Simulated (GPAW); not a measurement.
Write an ASE script for GPAW 26.7.0 that does the following.

| Quantity | Value |
| --- | --- |
| Task | band structure |
| Functional | PBEsol |
| Potentials or basis | PAW data sets generated in the run's folder for this functional |
| Cutoff | 600 eV |
| Basis | pw |
| k mesh | 7 × 7 × 7 |
| Occupations | fermi-dirac, width 0.05 eV |
| Spin | collinear spin, ferromagnetic start |
| Starting moments | [4.0, 4.0, 4.0, 0.0] μB |
| Hubbard terms | Mn d U = 4 eV |
| Maxiter | 150 |
| Band path | GXWKGLUWLK,UX |
| Band points | 100 |

The system is Mn3Al.

```xyz
4
Lattice="0.0000 2.8580 2.8580 2.8580 0.0000 2.8580 2.8580 2.8580 0.0000" Properties=species:S:1:pos:R:3 pbc="T T T"
Mn    0.0000    0.0000    0.0000
Mn    1.4290    1.4290    1.4290
Mn    4.2870    4.2870    4.2870
Al    2.8580    2.8580    2.8580
```

The cell comes from a database or a generator and needn't be the stable form of this composition.

The input as run:

run.py

```python
from ase import Atoms
from ase.dft.bandgap import bandgap
from ase.io import write
from ase.units import GPa
from gpaw import GPAW, PW, setup_paths

setup_paths.insert(0, '.')

atoms = Atoms(['Mn', 'Mn', 'Mn', 'Al'],
              cell=[[0.0, 2.858028, 2.858028],
                    [2.858028, 0.0, 2.858028],
                    [2.858028, 2.858028, 0.0]],
              scaled_positions=[[0.0, 0.0, 0.0],
                                [0.25, 0.25, 0.25],
                                [0.75, 0.75, 0.75],
                                [0.5, 0.5, 0.5]],
              pbc=True)
atoms.set_initial_magnetic_moments([4.0, 4.0, 4.0, 0.0])

calc = GPAW(mode=PW(600),
            xc='PBEsol',
            kpts={'size': (7, 7, 7), 'gamma': True},
            occupations={'name': 'fermi-dirac', 'width': 0.05},
            setups={'Mn': ':d,4.0'},
            nbands=43,
            convergence={'density': 1e-05, 'energy': 1e-05},
            maxiter=150,
            txt='gpaw.txt')
atoms.calc = calc
energy = atoms.get_potential_energy()
forces = atoms.get_forces()
stress = atoms.get_stress()
calc.write('gs.gpw')
write('result.traj', atoms)
print(f'Energy: {energy:.6f} eV')
print('Forces (eV/A):')
print(forces.round(4))
print('Stress (GPa):', (stress / GPa).round(3))
print('Moments:', calc.get_magnetic_moments().round(3))
print('Fermi level:', round(calc.get_fermi_level(), 4), 'eV')
print(f'Gap: {bandgap(calc)[0]:.4f} eV, direct: {bandgap(calc, direct=True)[0]:.4f} eV')

path = atoms.cell.bandpath('GXWKGLUWLK,UX', npoints=100, eps=1e-4)
bs_calc = calc.fixed_density(kpts=path, symmetry='off', nbands=59,
                             convergence={'bands': 'CBM+6.0', 'eigenstates': 1e-6}, txt='bands.txt')
bs = bs_calc.band_structure()
bs.write('bs.json')
print(f'Gap on the path: {bandgap(bs_calc)[0]:.4f} eV')
```

Potentials or basis: PAW data sets generated in the run's folder for this functional, pw.

Launch:

```sh
$ gpaw-setup -f PBEsol Al Mn
$ OMP_NUM_THREADS=1 python run.py
```

It gave:

| Quantity | Value |
| --- | --- |
| Pressure | 50.9 GPa |
| Band gap along the path | none (metal or under the smearing width) |
| Net moment | 10.71 μB per cell |
| Site moments | Mn +3.79, +3.48; Al -0.17 μB |

Caveat: the pressure on the cell as given is tens of GPa; the U is typed as a test and isn't derived for this compound.

Run time: 4.3 min on 1 thread of Arm Neoverse V2 (shared host), peak memory 0.59 GiB.
